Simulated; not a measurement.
Geometry optimisation, DFT PBEsol, scalar-relativistic, plane waves, PAW.

Input:

```yaml
crystal:
  lattice:
    - [0.05431, 6.1855, 6.192334]
    - [0.05431, -6.1855, 6.192334]
    - [7.14, 0.0, 0.0]
  atoms:
    - { symbol: Si, position: [0.17785, 0.89445, 0.64605] }
    - { symbol: Si, position: [0.35555, 0.07215, 0.10395] }
    - { symbol: Si, position: [0.32215, 0.60555, 0.85395] }
    - { symbol: Si, position: [0.14445, 0.42785, 0.39605] }
    - { symbol: Si, position: [0.36225, 0.17845, 0.51355] }
    - { symbol: Si, position: [0.57155, 0.38775, 0.73645] }
    - { symbol: Si, position: [0.13775, 0.32155, 0.98645] }
    - { symbol: Si, position: [0.92845, 0.11225, 0.76355] }
    - { symbol: O, position: [0.75, 0.25, 0.25] }
    - { symbol: O, position: [0.5, 0.0, 0.0] }
    - { symbol: O, position: [0.0088, 0.7412, 0.125] }
    - { symbol: O, position: [0.4912, 0.7588, 0.375] }
    - { symbol: O, position: [0.5967, 0.3439, 0.9534] }
    - { symbol: O, position: [0.4061, 0.1533, 0.2966] }
    - { symbol: O, position: [0.9033, 0.1561, 0.5466] }
    - { symbol: O, position: [0.0939, 0.3467, 0.2034] }
    - { symbol: O, position: [0.30955, 0.01795, 0.60335] }
    - { symbol: O, position: [0.23205, 0.94045, 0.14665] }
    - { symbol: O, position: [0.19045, 0.48205, 0.89665] }
    - { symbol: O, position: [0.26795, 0.55955, 0.35335] }
    - { symbol: O, position: [0.277, 0.201, 0.9723] }
    - { symbol: O, position: [0.049, 0.973, 0.7777] }
    - { symbol: O, position: [0.223, 0.299, 0.5277] }
    - { symbol: O, position: [0.451, 0.527, 0.7223] }
    - { symbol: Si, position: [0.67785, 0.39445, 0.14605] }
    - { symbol: Si, position: [0.85555, 0.57215, 0.60395] }
    - { symbol: Si, position: [0.82215, 0.10555, 0.35395] }
    - { symbol: Si, position: [0.64445, 0.92785, 0.89605] }
    - { symbol: Si, position: [0.86225, 0.67845, 0.01355] }
    - { symbol: Si, position: [0.07155, 0.88775, 0.23645] }
    - { symbol: Si, position: [0.63775, 0.82155, 0.48645] }
    - { symbol: Si, position: [0.42845, 0.61225, 0.26355] }
    - { symbol: O, position: [0.25, 0.75, 0.75] }
    - { symbol: O, position: [0.0, 0.5, 0.5] }
    - { symbol: O, position: [0.5088, 0.2412, 0.625] }
    - { symbol: O, position: [0.9912, 0.2588, 0.875] }
    - { symbol: O, position: [0.0967, 0.8439, 0.4534] }
    - { symbol: O, position: [0.9061, 0.6533, 0.7966] }
    - { symbol: O, position: [0.4033, 0.6561, 0.0466] }
    - { symbol: O, position: [0.5939, 0.8467, 0.7034] }
    - { symbol: O, position: [0.80955, 0.51795, 0.10335] }
    - { symbol: O, position: [0.73205, 0.44045, 0.64665] }
    - { symbol: O, position: [0.69045, 0.98205, 0.39665] }
    - { symbol: O, position: [0.76795, 0.05955, 0.85335] }
    - { symbol: O, position: [0.777, 0.701, 0.4723] }
    - { symbol: O, position: [0.549, 0.473, 0.2777] }
    - { symbol: O, position: [0.723, 0.799, 0.0277] }
    - { symbol: O, position: [0.951, 0.027, 0.2223] }
    - { symbol: Ga, position: [0.0217759, 0.321386, 0.6277722], spin: 1.0 }
magnetization:
  spin_polarized: true
basis:
  ecutwfc: 420.0
kpoints:
  mp_grid: { grid: [1, 1, 1] }
hamiltonian:
  xc: pbesol
  pseudopotentials: { kind: paw, paw: { folder: soft_1 } }
scf:
  occupations: { method: fermi_dirac, width: 0.02 }
  lower_state_search: "off"
relax:
  f_tol: 0.08
  max_steps: 25
  adjacent_minimum: "off"
```

Command:

```bash
$ dft run input.yaml --threads 2 --pin off --max-ram 5120MiB --backend cpu --events-out ev --progress --plain --runs-dir out
```

**Question.** Where does it end, and by what steps?

**Answer.** The run ended unconverged. The force dipped under the threshold on the way, but the program's further checks kept it going. Limits of this set-up: coarse k mesh, PAW files made for another functional, a small cell, in which the defect meets its images. After 25 steps the energy has fallen by 7.357 eV; Ga49 moved furthest, 1.89 Å. Parted: Si4–Ga49 (2.17 → 3.74 Å), O15–Ga49 (1.88 → 2.79 Å), O23–Ga49 (1.91 → 3.44 Å), O34–Ga49 (1.82 → 2.90 Å).

```
step  energy less start (eV)  largest force component (eV/Å)  accepted
   0                  0.0000                           5.585       yes
   1                 -2.7369                           3.201       yes
   2                 -4.8589                           1.738       yes
   3                 -5.6603                           0.770       yes
   4                 -5.9669                           0.638       yes
   5                 -6.2211                           0.719       yes
   6                 -6.3692                           0.572       yes
   7                 -6.5396                           1.580       yes
   8                 -6.5083                           1.054        no
   9                 -6.8198                           1.066       yes
  10                 -6.9554                           0.616       yes
  11                 -7.0255                           0.768       yes
  12                 -7.1106                           0.758       yes
  13                 -7.1467                           0.278       yes
  14                 -7.2354                           0.495       yes
  15                 -7.2400                           0.875       yes
  16                 -7.2901                           0.139       yes
  17                 -7.3040                           0.184       yes
  18                 -7.3115                           0.101       yes
  19                 -7.3184                           0.117       yes
  20                 -7.3240                           0.109       yes
  21                 -7.3284                           0.072       yes
  22                 -7.3284                           0.073       yes
  23                 -7.3386                           0.096       yes
  24                 -7.3530                           0.152       yes
  25                 -7.3567                           0.286       yes
```

```xyz
49
Lattice="0.0543 6.1855 6.1923 0.0543 -6.1855 6.1923 7.1400 0.0000 0.0000" Properties=species:S:1:pos:R:3
Si 4.435 -4.252 6.578
Si 0.750 1.690 2.797
Si 6.254 -1.820 5.695
Si 2.869 -1.715 3.479
Si 3.839 1.095 3.247
Si 5.192 1.122 5.969
Si 7.130 -1.053 2.784
Si 5.396 5.380 6.303
O 1.801 3.111 6.216
O 0.083 3.051 3.318
O 0.707 -4.593 4.768
O 2.844 -1.532 7.685
O 6.593 1.945 6.256
O 2.303 1.584 3.252
O 4.049 4.476 6.582
O 1.597 -1.362 2.537
O 4.595 1.756 1.978
O 0.669 -4.602 7.382
O 6.625 -1.929 4.122
O 2.543 -1.668 5.055
O 7.113 0.453 3.498
O 4.945 -5.550 5.756
O 3.971 -0.532 3.192
O 5.502 -0.440 6.011
Si 1.034 1.795 6.726
Si 4.286 1.688 8.792
Si 2.638 4.405 5.744
Si 6.530 -1.745 9.751
Si 0.220 1.007 9.559
Si 1.538 -5.015 6.093
Si 3.569 -1.145 9.081
Si 1.883 -1.180 6.434
O 5.214 -2.970 6.053
O 3.440 -3.198 3.208
O 4.554 1.663 4.591
O 6.304 5.634 7.608
O 2.874 -4.117 6.205
O 5.765 1.269 9.471
O 0.440 -1.904 6.632
O 5.141 -1.579 8.931
O 0.981 1.800 8.355
O 4.123 1.391 7.162
O 2.963 -1.950 10.351
O 6.239 4.615 5.156
O 3.386 0.437 9.389
O 1.635 0.411 6.203
O 0.452 -0.580 9.309
O 1.829 5.771 6.028
Ga 5.999 -2.972 1.871
```

Run time: 4.8 min on 2 threads of Arm Neoverse V1, on a shared host, peak memory 0.83 GiB.
